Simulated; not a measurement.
# YIr2Si2 (I4/mmm): equation of state, part 2 of 4

Aim: the bulk modulus of YIr2Si2 (I4/mmm) from energies at several volumes around the relaxed one, with shape and atoms relaxed at each.

DFT PBE, scalar-relativistic, plane waves, PAW. Spin polarisation is switched off on purpose; where the compound carries moments, volume, stiffness and gap are then not the real material's.

## (3) Scaling the volume by 1.020

The COD entry's cell or inner coordinates are ideal or old and differ from later refinements, so a difference from it is no clean test against experiment.

Input file input.yaml:

```yaml
crystal:
  lattice:
    - [-2.0530587598, 2.0530587598, 5.0248317245]
    - [2.0530587598, -2.0530587598, 5.0248317245]
    - [2.0530587598, 2.0530587598, -5.0248317245]
  atoms:
    - { symbol: "Y", position: [0.0, 0.0, 0.0] }
    - { symbol: Si, position: [0.3785136, 0.3785136, 0.0] }
    - { symbol: Si, position: [0.6214864, 0.6214864, 0.0] }
    - { symbol: Ir, position: [0.75, 0.25, 0.5] }
    - { symbol: Ir, position: [0.25, 0.75, 0.5] }
basis:
  ecutwfc: 420
  ecutrho_ratio: 4
kpoints:
  mp_grid: { grid: [14, 14, 14] }
hamiltonian:
  xc: pbe
scf:
  occupations: { method: gaussian, width: 0.05 }
output:
  forces: true
  stress: true
  eigenvalues: true
relax:
  f_tol: 0.01
  max_steps: 40
  cell: { stress_tol: 0.1, fix: [volume] }
```

Launch:

```
> dft run input.yaml --threads 1 --pin off --max-ram 2560MiB --backend cpu --events-out ev --progress --plain --runs-dir out
```

Output:

```text
Warning: RAYON_NUM_THREADS=1 ignored (pool sized by the plan → 1); use --threads N
Engine: dft, aarch64-unknown-linux-gnu
Pseudopotentials: kind: paw
Pseudopotential: Y, paw, valence charge 11, recommended cutoff 420 eV (normal), Y.paw
Pseudopotential: Si, paw, valence charge 4, recommended cutoff 420 eV (normal), Si.paw
Pseudopotential: Ir, paw, valence charge 17, recommended cutoff 420 eV (normal), Ir.paw
Functional definition: PBE
  parameter kappa = 0.804
  parameter beta = 0.06672455060314922
  exchange = pbe_x(kappa = kappa, mu = beta*pi^2/3)
  correlation = pbe_c(beta = beta)
Crystal: 5 atoms, lattice volume = 84.720 Å³
Basis set: ecut = 420 eV, 1677 PW (Γ), exchange–correlation on 80×80×80 points (8 copies of the dense FFT grid, shifted against one another)
Bands: 32, of which v1, the nominal top of the filled ones, is band 27 counted from 1 (26 counted from 0)
Symmetry: 16 space group operations
Space group: I4/mmm (ITA 139), of the structure as read, at distance tolerance 4.4e-5 Å
k-points: 244 of 2744
Non-local potential: Y, projectors of the file, l = 0: 3, l = 1: 2, l = 2: 2, l = 3: 1
Non-local potential: Si, projectors of the file, l = 0: 2, l = 1: 2, l = 2: 2
Non-local potential: Ir, projectors of the file, l = 0: 3, l = 1: 2, l = 2: 2, l = 3: 1
PAW form: soft (Blöchl's): semilocal exchange-correlation on the pseudo side does not see the compensation charge
PAW one-centre angular grid: Y, 590 points (default); XC on 64 Gauss nodes
PAW one-centre angular grid: Si, 110 points (default); XC on 64 Gauss nodes
PAW one-centre angular grid: Ir, 590 points (default); XC on 64 Gauss nodes
Initial density: superposition of atomic densities (neutral atoms: chi_scale 0, normalization atom), corrected by the library's trained network
Initial wavefunctions: pseudopotential atomic-orbital guess
Functional: x = pbe(κ = 0.804, μ = 0.2195149727645171), c = pbe(β = 0.06672455060314922)
SCF iter   1: F=—  HF=-28996.302693 eV  |F-HF|=—  |Δ(HF+E_count)|=         —  Δρ=2.56e-3  dr2=4.07e-3  ethr=1.77e-3  ⟨swp⟩=5.8  Hψ=31582  notcnv=0
preconditioner: auto → Kerker (q_TF=auto, 2.523 Å⁻¹)  [metal: Δε(μ)=0.010 eV  Ē_g=9.773 eV  σ=0.050 eV  W_gap=0.11  n_scr=32 (ndim 8)  ℏωp=23.9 eV  f_vac=0.000  D(μ)=2.54/eV (n_scr^D=14)]
SCF iter   2: F=—  HF=-28996.303828 eV  |F-HF|=—  |Δ(HF+E_count)|=   1.14e-3  Δρ=1.40e-3  dr2=1.27e-3  ethr=7.68e-6  ⟨swp⟩=2.1  Hψ=13608  notcnv=0
SCF iter   3: F=—  HF=-28996.303881 eV  |F-HF|=—  |Δ(HF+E_count)|=   5.36e-5  Δρ=3.10e-4  dr2=1.51e-4  ethr=2.39e-6  ⟨swp⟩=2.4  Hψ=10976  notcnv=0
SCF iter   4: F=—  HF=-28996.303845 eV  |F-HF|=—  |Δ(HF+E_count)|=   3.66e-5  Δρ=9.80e-5  dr2=1.53e-5  ethr=2.85e-7  ⟨swp⟩=2.0  Hψ=10671  notcnv=0
SCF iter   5: F=—  HF=-28996.303839 eV  |F-HF|=—  |Δ(HF+E_count)|=   5.96e-6  Δρ=1.88e-5  dr2=5.00e-7  ethr=2.89e-8  ⟨swp⟩=2.0  Hψ=10991  notcnv=0
SCF iter   6: F=-28996.303839 eV  HF=-28996.303839 eV  |F-HF|=1.54e-8  |Δ(HF+E_count)|=  1.71e-10  Δρ=5.17e-6  dr2=2.72e-8  ethr=1.89e-10  ⟨swp⟩=7.5  Hψ=30523  notcnv=0
SCF 1 converged in 6 iterations: F = -28996.303839 eV  dr2 = 2.72e-8
relax step   1: F+E_penalty+E_count = -28996.30383889 eV  Δ(F+E_penalty+E_count) = +0.000e0 eV  max|allowed force component| = 1.776e-1 eV/Å  Δτ_max = 0.0000 Å  P = -3.581 GPa  Ω = 84.720 Å³  fix = [volume]  reactions: volume -3.581 GPa  (6 SCF iters, dr2 threshold 1.00e-7 eV, accepted)
Initial density: handed on by an earlier stage of this run
Initial wavefunctions: those handed on with the density
iter 1 solved again at ethr=2.58e-7 eV; its pass at ethr=3.10e-3 eV (dr2=1.37e-4 eV) is discarded
SCF iter   1: F=—  HF=-28996.305104 eV  |F-HF|=—  |Δ(HF+E_count)|=         —  Δρ=4.13e-4  dr2=1.49e-4  ethr=2.58e-7  ⟨swp⟩=2.2  Hψ=35538  notcnv=0
preconditioner: auto → Kerker (q_TF=auto, 2.523 Å⁻¹)  [metal: Δε(μ)=0.006 eV  Ē_g=9.786 eV  σ=0.050 eV  W_gap=0.07  n_scr=32 (ndim 8)  ℏωp=23.9 eV  f_vac=0.000  D(μ)=2.60/eV (n_scr^D=14)]
SCF iter   2: F=—  HF=-28996.305076 eV  |F-HF|=—  |Δ(HF+E_count)|=   2.84e-5  Δρ=2.21e-4  dr2=5.12e-5  ethr=2.58e-7  ⟨swp⟩=1.1  Hψ=7825  notcnv=0
SCF iter   3: F=—  HF=-28996.305062 eV  |F-HF|=—  |Δ(HF+E_count)|=   1.33e-5  Δρ=3.24e-5  dr2=2.12e-6  ethr=9.66e-8  ⟨swp⟩=2.0  Hψ=10647  notcnv=0
iter 4 did not close the SCF: its close was put off for the readings that it lacked (scf_convergence_deferred on its scf_iter line)
SCF iter   4: F=-28996.305062 eV  HF=-28996.305062 eV  |F-HF|=2.28e-8  |Δ(HF+E_count)|=   5.49e-7  Δρ=9.52e-6  dr2=5.66e-8  ethr=4.01e-9  ⟨swp⟩=2.0  Hψ=10923  notcnv=0
iter 5 did not close the SCF: its close was put off for the readings that it lacked (scf_convergence_deferred on its scf_iter line)
SCF iter   5: F=-28996.305062 eV  HF=-28996.305062 eV  |F-HF|=3.05e-9  |Δ(HF+E_count)|=   8.36e-9  Δρ=2.02e-6  dr2=5.10e-9  ethr=1.07e-10  ⟨swp⟩=2.0  Hψ=11061  notcnv=0
SCF iter   6: F=-28996.305062 eV  HF=-28996.305062 eV  |F-HF|=2.51e-10  |Δ(HF+E_count)|=  4.04e-10  Δρ=4.35e-7  dr2=3.58e-10  ethr=9.62e-12  ⟨swp⟩=1.0  Hψ=20058  notcnv=0
SCF 2 converged in 6 iterations: F = -28996.305062 eV  dr2 = 3.58e-10
relax step   2: F+E_penalty+E_count = -28996.30506187 eV  Δ(F+E_penalty+E_count) = -1.223e-3 eV  max|allowed force component| = 2.369e-2 eV/Å  Δτ_max = 0.0070 Å  P = -3.362 GPa  Ω = 84.720 Å³  energy of the carried Pulay correction = +1.475e-15 eV  fix = [volume]  reactions: volume -3.362 GPa  (6 SCF iters, dr2 threshold 5.00e-7 eV, accepted)
iter 1 solved again at ethr=1.34e-7 eV; its pass at ethr=3.10e-3 eV (dr2=7.13e-5 eV) is discarded
SCF iter   1: F=—  HF=-28996.305310 eV  |F-HF|=—  |Δ(HF+E_count)|=         —  Δρ=3.08e-4  dr2=9.17e-5  ethr=1.34e-7  ⟨swp⟩=3.1  Hψ=40694  notcnv=0
preconditioner: auto → Kerker (q_TF=auto, 2.523 Å⁻¹)  [metal: Δε(μ)=0.011 eV  Ē_g=9.789 eV  σ=0.050 eV  W_gap=0.12  n_scr=32 (ndim 8)  ℏωp=23.9 eV  f_vac=0.000  D(μ)=2.61/eV (n_scr^D=14)]
SCF iter   2: F=—  HF=-28996.305291 eV  |F-HF|=—  |Δ(HF+E_count)|=   1.96e-5  Δρ=1.78e-4  dr2=3.37e-5  ethr=1.34e-7  ⟨swp⟩=1.0  Hψ=7820  notcnv=0
SCF iter   3: F=—  HF=-28996.305280 eV  |F-HF|=—  |Δ(HF+E_count)|=   1.07e-5  Δρ=1.90e-5  dr2=3.92e-7  ethr=6.36e-8  ⟨swp⟩=2.0  Hψ=11225  notcnv=0
iter 4 did not close the SCF: its close was put off for the readings that it lacked (scf_convergence_deferred on its scf_iter line)
SCF iter   4: F=-28996.305280 eV  HF=-28996.305280 eV  |F-HF|=1.80e-9  |Δ(HF+E_count)|=   9.07e-8  Δρ=4.38e-6  dr2=1.18e-8  ethr=7.39e-10  ⟨swp⟩=2.0  Hψ=11362  notcnv=0
iter 5 did not close the SCF: its close was put off for the readings that it lacked (scf_convergence_deferred on its scf_iter line)
SCF iter   5: F=-28996.305280 eV  HF=-28996.305280 eV  |F-HF|=1.82e-11  |Δ(HF+E_count)|=   3.69e-9  Δρ=1.12e-6  dr2=1.05e-9  ethr=2.23e-11  ⟨swp⟩=2.2  Hψ=12009  notcnv=0
SCF iter   6: F=-28996.305280 eV  HF=-28996.305280 eV  |F-HF|=1.09e-11  |Δ(HF+E_count)|=  2.58e-10  Δρ=1.81e-7  dr2=4.11e-11  ethr=1.98e-12  ⟨swp⟩=1.0  Hψ=20219  notcnv=0
SCF 3 converged in 6 iterations: F = -28996.305280 eV  dr2 = 4.11e-11
relax step   3: F+E_penalty+E_count = -28996.30527989 eV  Δ(F+E_penalty+E_count) = -2.180e-4 eV  max|allowed force component| = 6.913e-3 eV/Å  Δτ_max = 0.0015 Å  P = -3.273 GPa  Ω = 84.720 Å³  energy of the carried Pulay correction = -1.059e-17 eV  fix = [volume]  reactions: volume -3.273 GPa  (6 SCF iters, dr2 threshold 3.01e-7 eV, accepted)
[... 12 lines left out ...]
relax step   4: F+E_penalty+E_count = -28996.30532879 eV  Δ(F+E_penalty+E_count) = -4.889e-5 eV  max|allowed force component| = 1.495e-4 eV/Å  Δτ_max = 0.0003 Å  P = -3.297 GPa  Ω = 84.720 Å³  energy of the carried Pulay correction = +8.966e-16 eV  fix = [volume]  reactions: volume -3.297 GPa  (6 SCF iters, dr2 threshold 5.79e-8 eV, accepted)
Initial wavefunctions: pseudopotential atomic-orbital guess (no wavefunctions were taken with the density)
iter 1 solved again at ethr=1.22e-7 eV; its pass at ethr=3.10e-3 eV (dr2=6.48e-5 eV) is discarded
SCF iter   1: F=—  HF=-28996.305327 eV  |F-HF|=—  |Δ(HF+E_count)|=         —  Δρ=2.03e-6  dr2=7.28e-10  ethr=1.22e-7  ⟨swp⟩=3.0  Hψ=51591  notcnv=0
eigensolver tolerance schedule: the retry pair's looser diagonalisation over-reported the residual by 89004.35 of it (diagonalisation noise at an unbounded share of the residual, at the tolerance the schedule requests for it); recorded, not acted on — ethr = c·dr2/N_el stays at c = 1.0e-1
SCF iter   2: F=—  HF=-28996.305324 eV  |F-HF|=—  |Δ(HF+E_count)|=   2.46e-6  Δρ=9.69e-7  dr2=1.27e-10  ethr=1.37e-12  ⟨swp⟩=3.7  Hψ=20758  notcnv=0
iter 3 did not close the SCF: its close was put off for the readings that it lacked (scf_convergence_deferred on its scf_iter line)
SCF iter   3: F=-28996.305324 eV  HF=-28996.305324 eV  |F-HF|=3.27e-11  |Δ(HF+E_count)|=  1.02e-10  Δρ=4.18e-7  dr2=2.63e-11  ethr=1.00e-12  ⟨swp⟩=1.0  Hψ=7808  notcnv=0
iter 4 did not close the SCF: its close was put off for the readings that it lacked (scf_convergence_deferred on its scf_iter line)
SCF iter   4: F=-28996.305324 eV  HF=-28996.305324 eV  |F-HF|=7.28e-12  |Δ(HF+E_count)|=  3.64e-11  Δρ=4.37e-8  dr2=1.36e-12  ethr=1.00e-12  ⟨swp⟩=1.0  Hψ=7808  notcnv=0
iter 5 did not close the SCF: its close was put off for the readings that it lacked (scf_convergence_deferred on its scf_iter line)
SCF iter   5: F=-28996.305324 eV  HF=-28996.305324 eV  |F-HF|=1.09e-11  |Δ(HF+E_count)|=  7.28e-12  Δρ=1.82e-8  dr2=3.20e-13  ethr=1.00e-12  ⟨swp⟩=1.0  Hψ=7808  notcnv=0
iter 6 did not close the SCF: its close was put off for the readings that it lacked (scf_convergence_deferred on its scf_iter line)
SCF iter   6: F=-28996.305324 eV  HF=-28996.305324 eV  |F-HF|=7.28e-12  |Δ(HF+E_count)|=  1.46e-11  Δρ=7.34e-9  dr2=5.21e-14  ethr=1.00e-12  ⟨swp⟩=1.0  Hψ=7808  notcnv=0
SCF iter   7: F=-28996.305324 eV  HF=-28996.305324 eV  |F-HF|=7.28e-12  |Δ(HF+E_count)|=  7.28e-12  Δρ=2.74e-9  dr2=7.43e-15  ethr=1.00e-12  ⟨swp⟩=1.0  Hψ=16602  notcnv=0
SCF 5 converged in 7 iterations: F = -28996.305324 eV  dr2 = 7.43e-15
relax step   5: F+E_penalty+E_count = -28996.30532436 eV  Δ(F+E_penalty+E_count) = +4.430e-6 eV  max|allowed force component| = 1.545e-4 eV/Å  Δτ_max = 0.0000 Å  P = -3.296 GPa  Ω = 84.720 Å³  fix = [volume]  reactions: volume -3.296 GPa  stress off target by 3.85e-3 GPa on what of the cell is left free  SCF on the basis re-selected at this cell (its energy is not comparable with the rows above)  (7 SCF iters)
basis re-selected at this cell: Δ(F+E_penalty+E_count) = +4.430e-6 eV, ΔP = +0.000 GPa vs the last step (what re-selecting the basis moved, of the pressure what is left beyond the Pulay correction that the steps carried, after the strain that the cell walked since its last selection, with what the two solves' SCF thresholds leave and, on support functions, any second-order correction that the steps lacked; it is no measure of the basis error at this ecutwfc). This SCF's stress stands 3.85e-3 GPa from its target on what of the cell is left free (relax.cell.stress_tol is 1.00e-1 GPa) and its largest allowed force component is 1.55e-4 eV/Å (relax.f_tol is 1.00e-2 eV/Å): within both
SCF converged after 7 iterations
Free energy (F): -28996.305324 eV
Harris-Foulkes:  -28996.305324 eV  (|F-HF|=7.28e-12)
Internal energy: -28996.302070 eV  (E = F + TS)
E sigma→0 (E₀):  -28996.303697 eV
Entropy (-TS):   -0.003254 eV (-0.651 meV/atom)
Fermi energy:    15.796326 eV
--- Per-component energies (eV) ---
  E_band       = -470.656365
  E_kinetic    = 1638.831923
  E_local      = -4446.593765  (includes V_loc(G=0)·N_el)
  E_nonlocal   = 243.718290
  E_hartree    = 1757.056666
  E_xc         = -823.926199
  E_vxc        = -898.539467  (∫ρ·V_xc dr)
  E_paw        = -22297.720938  (= ΣΔE_a)
  E_vpaw       = -522.186821  (= ΣTr[D̂ρ^β])
  E_aug_tail   = 0.000146  (compensation charges beyond the density's cutoff)
  E_ewald      = -5067.668191
  E_smearing   = -0.003254  (= −TS)
  E_closure    = 0.000000  (closes the sum)
  Σ components = -28996.305324   (vs F -28996.305324, Δ=0.00e0)
--- Forces (eV/Å), atoms counted from 1 ---
  atom   1  Y     -0.00000000     0.00000000    -0.00000000
  atom   2  Si    -0.00000000    -0.00000000     0.00015450
  atom   3  Si     0.00000000    -0.00000000    -0.00015450
  atom   4  Ir    -0.00000000     0.00000000     0.00000000
  atom   5  Ir    -0.00000000     0.00000000     0.00000000
  max |Σ_I F_I| component: 4.42e-17 eV/Å
--- Stress (GPa, compression-positive) ---
       -3.294534       0.000000       0.000000
        0.000000      -3.294534       0.000000
        0.000000       0.000000      -3.300305
  P = ⅓ Tr σ = -3.2965 GPa (-32.965 kbar)
--- Band table (eV; the first three rows and the last of 244) ---
  k-point 0: bands = ["-76.5598", "-76.5424", "-33.6269", "-33.6269", "-33.4334", "-33.4334", "-33.3646", "-33.3217", "-26.8909", "-6.8924", "-6.8875", "-6.8875", "4.1605", "7.3432", "8.8493", "10.4742", "10.5954", "10.5954", "12.2963", "13.0500", "13.0500", "13.4393", "13.7171", "14.6852", "14.6905", "14.6905", "15.2087", "16.3771", "18.0598", "18.0598", "18.3494", "19.2746"]
  k-point 1: bands = ["-76.5594", "-76.5428", "-33.6281", "-33.6165", "-33.4444", "-33.4325", "-33.3635", "-33.3227", "-26.8905", "-6.8930", "-6.8916", "-6.8914", "4.2607", "7.3830", "8.9375", "10.3662", "10.6628", "10.6710", "12.0848", "12.7792", "13.2816", "13.4370", "13.7179", "14.4772", "14.5517", "14.6489", "15.1636", "16.4884", "17.1933", "18.2630", "18.8115", "19.4736"]
  k-point 2: bands = ["-76.5582", "-76.5440", "-33.6315", "-33.5874", "-33.4750", "-33.4299", "-33.3604", "-33.3256", "-26.8893", "-6.9076", "-6.9024", "-6.8894", "4.5460", "7.4923", "9.1410", "10.1561", "10.8566", "10.8727", "11.7717", "12.0616", "13.4197", "13.6231", "13.6589", "14.0706", "14.2246", "14.5491", "15.0567", "16.4436", "16.6764", "18.7797", "18.9905", "19.8031"]
  k-point 243: bands = ["-76.5598", "-76.5424", "-33.6269", "-33.6269", "-33.4334", "-33.4334", "-33.3650", "-33.3216", "-26.8896", "-6.9126", "-6.8853", "-6.8853", "5.2562", "5.7256", "9.2063", "10.5128", "10.5649", "10.5649", "11.5823", "12.3023", "12.6386", "12.6386", "14.7416", "15.2352", "15.2352", "15.4958", "16.3769", "17.4630", "17.9512", "19.1962", "19.1977", "19.2527"]
--- Relaxed structure (4 steps of the walk, 4 accepted, 1 SCFs on fresh bases) ---
  F+E_penalty+E_count = -28996.30532436 eV   max|allowed force component| = 1.545e-4 eV/Å   (the final SCF, on the basis selected at the relaxed cell)
  cell:  # Å, volume = 84.7197 Å³
    - [-2.0522121750190547, 2.0522121750190547, 5.028978297200135]
    - [2.0522121750190547, -2.0522121750190547, 5.028978297200135]
    - [2.0522121750190547, 2.0522121750190547, -5.028978297200135]
  atoms:
    - { symbol: Y, position: [2.373457371555517e-20, 2.3734573715555138e-20, -5.036674501377073e-35] }
    - { symbol: Si, position: [0.37770330318979206, 0.37770330318979206, 1.1301714848694014e-35] }
    - { symbol: Si, position: [0.622296696810208, 0.622296696810208, 3.244442098531477e-35] }
    - { symbol: Ir, position: [0.75, 0.25, 0.5] }
    - { symbol: Ir, position: [0.25, 0.75, 0.5] }
```

It took 3.5 min on 1 thread of Arm Neoverse V1, shared host; peak memory 0.75 GiB.

The steps of the relaxation:

| step | energy from step 1 (meV/atom) | largest force component (eV/Å) | pressure (GPa) | volume (Å³/atom) |
| --- | --- | --- | --- | --- |
| 1 | 0.0 | 0.178 | -3.58 | 16.944 |
| 2 | -0.2 | 0.024 | -3.36 | 16.944 |
| 3 | -0.3 | 0.007 | -3.27 | 16.944 |
| 4 | -0.3 | 0.000 | -3.30 | 16.944 |
| 5 | -0.3 | 0.000 | -3.30 | 16.944 |

Step 1 is the start. Step 5 repeats the geometry before it on a plane-wave basis chosen anew for the final cell, which leaves the energy as it was.

Read off: volume 16.944 Å³/atom, pressure -3.30 GPa, no gap.

(Continued in part 3 of 4.)
